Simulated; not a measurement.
# BCl₃H₄OSi: reading failed and doubtful runs

3 inputs were typed for BCl₃H₄OSi. Each is run as it stands; the log then has to tell whether the result can be used.

The runs use an electronic-structure code, Gaussian basis; the settings change from run to run.

**1. The relaxed structure**

An earlier PBE0-D4 in a triple-zeta def2 set relaxation fixed the geometry.

SMILES `[SiH3][OH+][B-](Cl)(Cl)Cl`, 10 atoms, charge 0, spin multiplicity 1.

Atoms are counted from 1 here; the program's logs count them from 0.

Bond lengths: Si1–O2 1.732 Å, Si1–H7 1.483 Å, Si1–H8 1.471 Å, Si1–H9 1.470 Å, O2–B3 1.590 Å, O2–H10 0.966 Å, B3–Cl4 1.818 Å, B3–Cl5 1.807 Å, B3–Cl6 1.827 Å. Angles: O2–Si1–H7 100.2°, O2–Si1–H8 109.4°, O2–Si1–H9 108.4°, H7–Si1–H8 111.5°, H7–Si1–H9 111.2°, H8–Si1–H9 115.0°, Si1–O2–B3 123.5°, Si1–O2–H10 118.2°, B3–O2–H10 111.7°, O2–B3–Cl4 105.9°, O2–B3–Cl5 105.6°, O2–B3–Cl6 102.0°, Cl4–B3–Cl5 113.6°, Cl4–B3–Cl6 113.4°, Cl5–B3–Cl6 114.8°.

**2. Try 1**

Input file in.yaml:

```yaml
crystal:
  periodic: [false, false, false]
  atoms:
    - {symbol: Si, position_ang: [0.248049, -1.028880, 1.058951]}
    - {symbol: O, position_ang: [0.615591, 0.047822, -0.247531]}
    - {symbol: B, position_ang: [-0.437254, 1.063744, -0.869804]}
    - {symbol: Cl, position_ang: [-1.288307, 0.152723, -2.193620]}
    - {symbol: Cl, position_ang: [0.533162, 2.467149, -1.464196]}
    - {symbol: Cl, position_ang: [-1.509046, 1.426060, 0.564728]}
    - {symbol: H, position_ang: [1.344468, -2.014566, 0.903708]}
    - {symbol: H, position_ang: [-1.067793, -1.645535, 0.829680]}
    - {symbol: H, position_ang: [0.375446, -0.286373, 2.321811]}
    - {symbol: H, position_ang: [1.268684, -0.233445, -0.900726]}
basis:
  gaussian: {orbitals: cc-pVTZ-rifit, point_charges: [{charge: 1.00, position_ang: [4.187, 0.338, 0.330]}]}
hamiltonian: {xc: {name: r2SCANh}}
```

On the command line:

```console
$ dft run in.yaml --threads 4 --pin off --events-out ev --progress --plain --max-ram 11315MiB
```

Standard output:

```text
Functional definition: r2SCANh
  name "r2SCANh"
  cite "Bursch, Neugebauer, Ehlert & Grimme, J. Chem. Phys. 156, 134105 (2022) doi:10.1063/5.0086040"
  cite "Furness, Kaplan, Ning, Perdew & Sun, J. Phys. Chem. Lett. 11, 8208 (2020) doi:10.1021/acs.jpclett.0c02405"
  cite "Furness, Kaplan, Ning, Perdew & Sun, J. Phys. Chem. Lett. 11, 9248 (2020) doi:10.1021/acs.jpclett.0c03077"
  parent r2scan
  parameter a = 0.1
  parameter k0 = 0.174
  parameter k1 = 0.065
  parameter a1 = 4.9479
  exchange = (1 - a)*r2scan_x(k0 = k0, k1 = k1, a1 = a1) + a*exact_x
  correlation = r2scan_c
2697 factors; their error is unknown
mean field evaluation 1: about -47495.8882 eV, gradient 1.9e1 eV
mean field evaluation 2: about -47495.9585 eV, gradient 2.0e1 eV
mean field evaluation 4: about -47496.5298 eV, gradient 1.6e0 eV
mean field evaluation 8: about -47496.5005 eV, gradient 4.5e-2 eV
mean field evaluation 16: about -47496.4997 eV, gradient 2.0e-4 eV
mean field -47496.49967838 eV, -1745.4641688968 hartree, gradient 4.9e-5 eV, S^2 0.000000; 0 other end points of the search recorded, 0 dependent functions left out
reference -47496.49968268 eV, -1745.4641690547 hartree; 41, 41 occupied and 729, 729 virtual orbitals, 2697 factors
Total energy: -47496.49968268 eV, -1745.4641690547 hartree
```

Run time: 12 s. Hardware: 4 threads of AMD EPYC 9R45, shared host; peak memory 4.2 GiB.

Diagnosis: It ended without an error, which proves nothing about the input. The set cc-pVTZ-rifit is made for fitting, not for orbitals. Its energy is that of an unsuitable basis. To mend it, name an orbital basis such as cc-pVTZ, and keep the fitting set for the fitting key, and remove the point charge.

**3. Try 2**

Input file in.yaml:

```yaml
crystal:
  periodic: [true, true, true]
  atoms:
    - {symbol: Si, position_ang: [0.248049, -1.028880, 1.058951]}
    - {symbol: O, position_ang: [0.615591, 0.047822, -0.247531]}
    - {symbol: B, position_ang: [-0.437254, 1.063744, -0.869804]}
    - {symbol: Cl, position_ang: [-1.288307, 0.152723, -2.193620]}
    - {symbol: Cl, position_ang: [0.533162, 2.467149, -1.464196]}
    - {symbol: Cl, position_ang: [-1.509046, 1.426060, 0.564728]}
    - {symbol: H, position_ang: [1.344468, -2.014566, 0.903708]}
    - {symbol: H, position_ang: [-1.067793, -1.645535, 0.829680]}
    - {symbol: H, position_ang: [0.375446, -0.286373, 2.321811]}
    - {symbol: H, position_ang: [1.268684, -0.233445, -0.900726]}
basis:
  gaussian: {orbitals: cc-pVTZ-DK}
hamiltonian: {xc: {name: revPBE}}
accuracy: high
scf: {lower_state_search: light}
```

Launched as before.

Standard output:

```text
Error: YAML parse error: error: line 2 column 3: crystal: missing field `lattice` (a structure is typed as `lattice` and `atoms`, a molecule's as `atoms` in Å alone, or read from a run's directory, `checkpoint`)
 --> <input>:2:3
  |
1 | crystal:
2 |   periodic: [true, true, true]
  |   ^ crystal: missing field `lattice` (a structure is typed as `lattice` and `atoms`, a molecule's as `atoms` in Å alone, or read from a run's directory, `checkpoint`)
3 |   atoms:
4 |     - {symbol: Si, position_ang: [0.248049, -1.028880, 1.058951]}
  |
```

It took 0.05 s on 4 threads of AMD EPYC 9R45, shared host.

What is wrong: The program refused the input. The molecule is marked periodic without a cell. Cure: set periodic to false, or give a lattice.

**4. Try 3**

Input file in.yaml:

```yaml
crystal:
  periodic: [false, false, false]
  atoms:
    - {symbol: Si, position_ang: [0.248049, -1.028880, 1.058951]}
    - {symbol: O, position_ang: [0.615591, 0.047822, -0.247531]}
    - {symbol: B, position_ang: [-0.437254, 1.063744, -0.869804]}
    - {symbol: Cl, position_ang: [-1.288307, 0.152723, -2.193620]}
    - {symbol: Cl, position_ang: [0.533162, 2.467149, -1.464196]}
    - {symbol: Cl, position_ang: [-1.509046, 1.426060, 0.564728]}
    - {symbol: H, position_ang: [1.344468, -2.014566, 0.903708]}
    - {symbol: H, position_ang: [-1.067793, -1.645535, 0.829680]}
    - {symbol: H, position_ang: [0.375446, -0.286373, 2.321811]}
    - {symbol: H, position_ang: [1.268684, -0.233445, -0.900726]}
basis:
  gaussian: {orbitals: "6-31G*", point_charges: [{charge: 1.00, position_ang: [4.817, -0.622, 0.712]}]}
magnetization: {spin_polarized: true, initial_magnetization: 4}
hamiltonian: {xc: {name: wPBEh}}
```

Launched as before.

Standard output, cut to the lines that bear on the results:

```text
Functional definition: wPBEh
  name "wPBEh"
  cite "Heyd, Scuseria & Ernzerhof, J. Chem. Phys. 118, 8207 (2003) doi:10.1063/1.1564060"
  cite "Krukau, Vydrov, Izmaylov & Scuseria, J. Chem. Phys. 125, 224106 (2006) doi:10.1063/1.2404663"
  cite "Heyd & Scuseria, J. Chem. Phys. 120, 7274 (2004) doi:10.1063/1.1668634"
  cite "Ernzerhof & Perdew, J. Chem. Phys. 109, 3313 (1998) doi:10.1063/1.476928"
  cite "Perdew, Burke & Ernzerhof, Phys. Rev. Lett. 77, 3865 (1996) doi:10.1103/PhysRevLett.77.3865"
  parent pbe
[...]
1058 factors; integrals over basis functions are off by at most 8.1e-4 eV
118 factors; integrals over basis functions are off by at most 2.8e-7 eV
[...]
mean field -48204.95013218 eV, -1771.4992428689 hartree, gradient 5.1e-6 eV, S^2 6.009265; 19 other end points of the search recorded, 0 dependent functions left out
reference -48204.95017295 eV, -1771.4992443672 hartree; 43, 39 occupied and 71, 75 virtual orbitals, 1058 factors
Total energy: -48204.95017295 eV, -1771.4992443672 hartree
```

It took 19 s on 4 threads of AMD EPYC 9R45, shared host; peak memory 0.68 GiB.

**Diagnosis.** The run converged, but a converged run isn't a right one. The spin is set far too high for this molecule. It asks for 4 unpaired electrons; the ground state has 0. Its energy belongs to an excited spin state, not the ground state. To mend it, set initial_magnetization back to that of the ground state, and remove the point charge.

**5. How the tries ended**

```
try                  level      ended                                                        cause    time
  1  r2SCANh/cc-pVTZ-rifit  converged  the set cc-pVTZ-rifit is made for fitting, not for orbitals    12 s
  2      revPBE/cc-pVTZ-DK    refused               the molecule is marked periodic without a cell  0.05 s
  3           wPBEh/6-31G*  converged               the spin is set far too high for this molecule    19 s
```

**Reading.** 2 converged, 1 refused. A refusal costs next to no computing time. The dangerous case is the input that converges on a wrong geometry, charge, spin, basis or grid: often only a look at the input shows it.
